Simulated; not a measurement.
# MgTlSe: a trial structure relaxed, part 3 of 3

Where does this trial cell of MgTlSe go when cell and atoms are let free?

DFT PBE, scalar-relativistic, plane waves, PAW. Earlier steps stand in the parts before.

### 4 Coarse relaxation, continued

The end of the coarse run is made exact in the group found at a tolerance of 0.06 Å and reduced to its primitive cell.

input.yaml

```yaml
crystal:
  lattice:
    - [3.6928970931, 0.0, 0.0]
    - [0.0, 3.6928970931, 0.0]
    - [0.0, 0.0, 6.7165754861]
  atoms:
    - { symbol: Mg, position: [0.0, 0.0, 0.0] }
    - { symbol: Tl, position: [0.5, 0.5, 0.5] }
    - { symbol: Se, position: [0.5, 0.5, 0.0] }
basis:
  ecutwfc: 420
kpoints:
  mp_grid: { grid: [6, 6, 4] }
hamiltonian:
  xc: pbe
scf:
  occupations: { method: gaussian, width: 0.1 }
  lower_state_search: "off"
output:
  forces: true
  stress: true
  eigenvalues: true
relax:
  adjacent_minimum: "off"
  f_tol: 0.04
  max_steps: 70
  cell: { stress_tol: 0.4 }
```

Command:

```bash
$ dft run input.yaml --threads 1 --pin off --max-ram 2048MiB --backend cpu --events-out ev --progress --plain --runs-dir out
```

Output (excerpt; [...] marks lines left out):

```text
[...]
relax step   2: F+E_penalty+E_count = -18838.57884042 eV  Δ(F+E_penalty+E_count) = -6.039e-9 eV  max|allowed force component| = 5.325e-30 eV/Å  Δτ_max = 0.0000 Å  P = +0.099 GPa  Ω = 91.597 Å³  stress off target by 2.02e-1 GPa  SCF on the basis re-selected at this cell (its energy is not [...]
SCF converged after 3 iterations
Free energy (F): -18838.578840 eV
[...]
E sigma→0 (E₀):  -18838.575662 eV
[...]
[... band rows left out ...]
[...]
--- Relaxed structure (1 steps of the walk, 1 accepted, 1 SCFs on fresh bases) ---
  F+E_penalty+E_count = -18838.57884042 eV   max|allowed force component| = 5.325e-30 eV/Å   (the final SCF, on the basis selected at the relaxed cell)
  cell:  # Å, volume = 91.5972 Å³
    - [3.6928970931, 0.0, 0.0]
    - [0.0, 3.6928970931, 0.0]
    - [0.0, 0.0, 6.7165754861]
  atoms:
    - { symbol: Mg, position: [0.0, 0.0, 0.0] }
    - { symbol: Tl, position: [0.5, 0.5, 0.5] }
    - { symbol: Se, position: [0.5, 0.5, 0.0] }
```

Run time: 7 s. Hardware: 1 thread of Arm Neoverse V2, shared host; peak memory 0.38 GiB.

### 5 Relaxation on the finer mesh

The end of the coarse run is made exact in the group found at a tolerance of 0.06 Å and reduced to its primitive cell.

Edit input.yaml of step 4 so:

```diff
@@ -12,3 +12,3 @@
 kpoints:
-  mp_grid: { grid: [6, 6, 4] }
+  mp_grid: { grid: [12, 12, 8] }
 hamiltonian:
@@ -17,3 +17,2 @@
   occupations: { method: gaussian, width: 0.1 }
-  lower_state_search: "off"
 output:
@@ -22,6 +21,10 @@
   eigenvalues: true
+  write_density: true
+  write_potential: true
+  elf: true
+  volumetric_format: npy
 relax:
   adjacent_minimum: "off"
-  f_tol: 0.04
-  max_steps: 70
-  cell: { stress_tol: 0.4 }
+  f_tol: 0.01
+  max_steps: 80
+  cell: { stress_tol: 0.05 }
```

Command:

```bash
$ dft run input.yaml --threads 1 --pin off --max-ram 2048MiB --backend cpu --events-out ev --progress --plain --runs-dir out
```

Output (excerpt; [...] marks lines left out):

```text
Warning: RAYON_NUM_THREADS=1 ignored (pool sized by the plan → 1); use --threads N
[...]
[... 5 set-up lines as earlier in the session ...]
[...]
Crystal: 3 atoms, lattice volume = 91.597 Å³
[...]
  F+E_penalty+E_count = -18838.61343541 eV   max|allowed force component| = 6.574e-32 eV/Å   (the final SCF, on the basis selected at the relaxed cell)
  cell:  # Å, volume = 91.5205 Å³
    - [3.6963107295208846, -1.9722271535493446e-35, 0.0]
    - [-1.9722271535493446e-35, 3.6963107295208846, 0.0]
    - [0.0, 0.0, 6.698561486121951]
  atoms:
    - { symbol: Mg, position: [-4.911345676048118e-35, 4.515789664116141e-36, 0.0] }
    - { symbol: Tl, position: [0.5, 0.5, 0.5] }
    - { symbol: Se, position: [0.5, 0.5, 0.0] }
```

Wall time 61 s (1 thread of Arm Neoverse V2, shared host); peak memory 0.53 GiB.

Step by step:

| step | energy from step 1 (eV/cell) | largest force component (eV/Å) | pressure (GPa) | volume (Å³) |
| --- | --- | --- | --- | --- |
| 1 | 0.0000 | 0.0000 | 0.03 | 91.60 |
| 2 | -0.0001 | 0.0000 | -0.01 | 91.62 |
| 3 | -0.0001 | 0.0000 | 0.00 | 91.52 |
| 4 | -0.0001 | 0.0000 | 0.00 | 91.52 |

Step 1 is the start. Step 4 repeats the geometry before it on a plane-wave basis chosen anew for that cell, so its energy need not be comparable with the rows above.

|  | before | after | change |
| --- | --- | --- | --- |
| a (Å) | 3.693 | 3.696 | +0.1 % |
| b (Å) | 3.693 | 3.696 | +0.1 % |
| c (Å) | 6.717 | 6.699 | -0.3 % |
| volume (Å³/atom) | 30.53 | 30.51 | -0.1 % |
| shortest distance (Å) | 2.611 | 2.614 | +0.1 % |
| space group (0.01 Å) | P4/mmm | P4/mmm | same |

Forces and stress were held to the start's 16 operations: a distortion of lower symmetry was not tested.

Density in a lattice plane of the grid's cell (edges 3.70 and 6.70 Å, at 0.500 of the third edge), which holds Tl and Se.

Ten even steps from '0' (0.03 e/Å³) to '9' (38.00 e/Å³):
```
00000023200000
00000000000000
00000000000000
00000000000000
00000000000000
00000000000000
00000000000000
00000000000000
00000011100000
00000012100000
00000011100000
00000000000000
00000000000000
00000000000000
00000000000000
00000000000000
00000000000000
00000000000000
00000023200000
00000159510000
```
Columns run along the first of these edges and rows up along the second, over one cell in 14 and 20 even steps from the bottom left corner. Atoms in the plane (fractional): Tl at (0.50, 0.50), Se at (0.50, 0.00).

ELF in the same plane.

Ten even steps from '0' (0.01) to '9' (0.79):
```
13799864689973
12689999999862
01478999998741
00135666665310
00011112111100
00111222221110
11233444443321
12344543454432
12345300035432
22444100014442
12345300035432
12344543454432
11233444443321
00111222221110
00011112111100
00135666665310
01478999998741
12689999999862
13799864689973
13799731379973
```
Columns run along the first of these edges and rows up along the second, over one cell in 14 and 20 even steps from the bottom left corner. Atoms in the plane (fractional): Tl at (0.50, 0.50), Se at (0.50, 0.00).

Both are smooth fields of the valence electrons: close to the nuclei they are not physical.

The highest ELF values outside the cores: 0.82 in the shell around Se, 1.0 Å from Se.

### 6 Outcome

This closing draws on all 3 parts. Changes of volume or cell count from the first structure of part 1.

```
                              quantity                                                                      value
symmetry at the end (tolerance 0.05 Å)                                               space group P4/mmm (No. 123)
                     conventional cell  a = 3.696 Å, b = 3.696 Å, c = 6.699 Å, α = 90.00°, β = 90.00°, γ = 90.00°
                                volume                                                              30.51 Å³/atom
              energy over the elements                                                              -0.53 eV/atom
                       gap on the mesh                                                               none (metal)
```

In words: The space group P4/mmm (No. 123) is kept, and the volume per atom grows by 32.2 % from the first guess. A negative formation energy is needed for stability but isn't enough; other structures and compounds were not set against it here. No finished test with a distortion of lower symmetry is shown, so the end may be a saddle point. The runs treat Tl without spin-orbit coupling. Spin polarisation is off in the runs that give these values; a magnetic solution could lie lower.
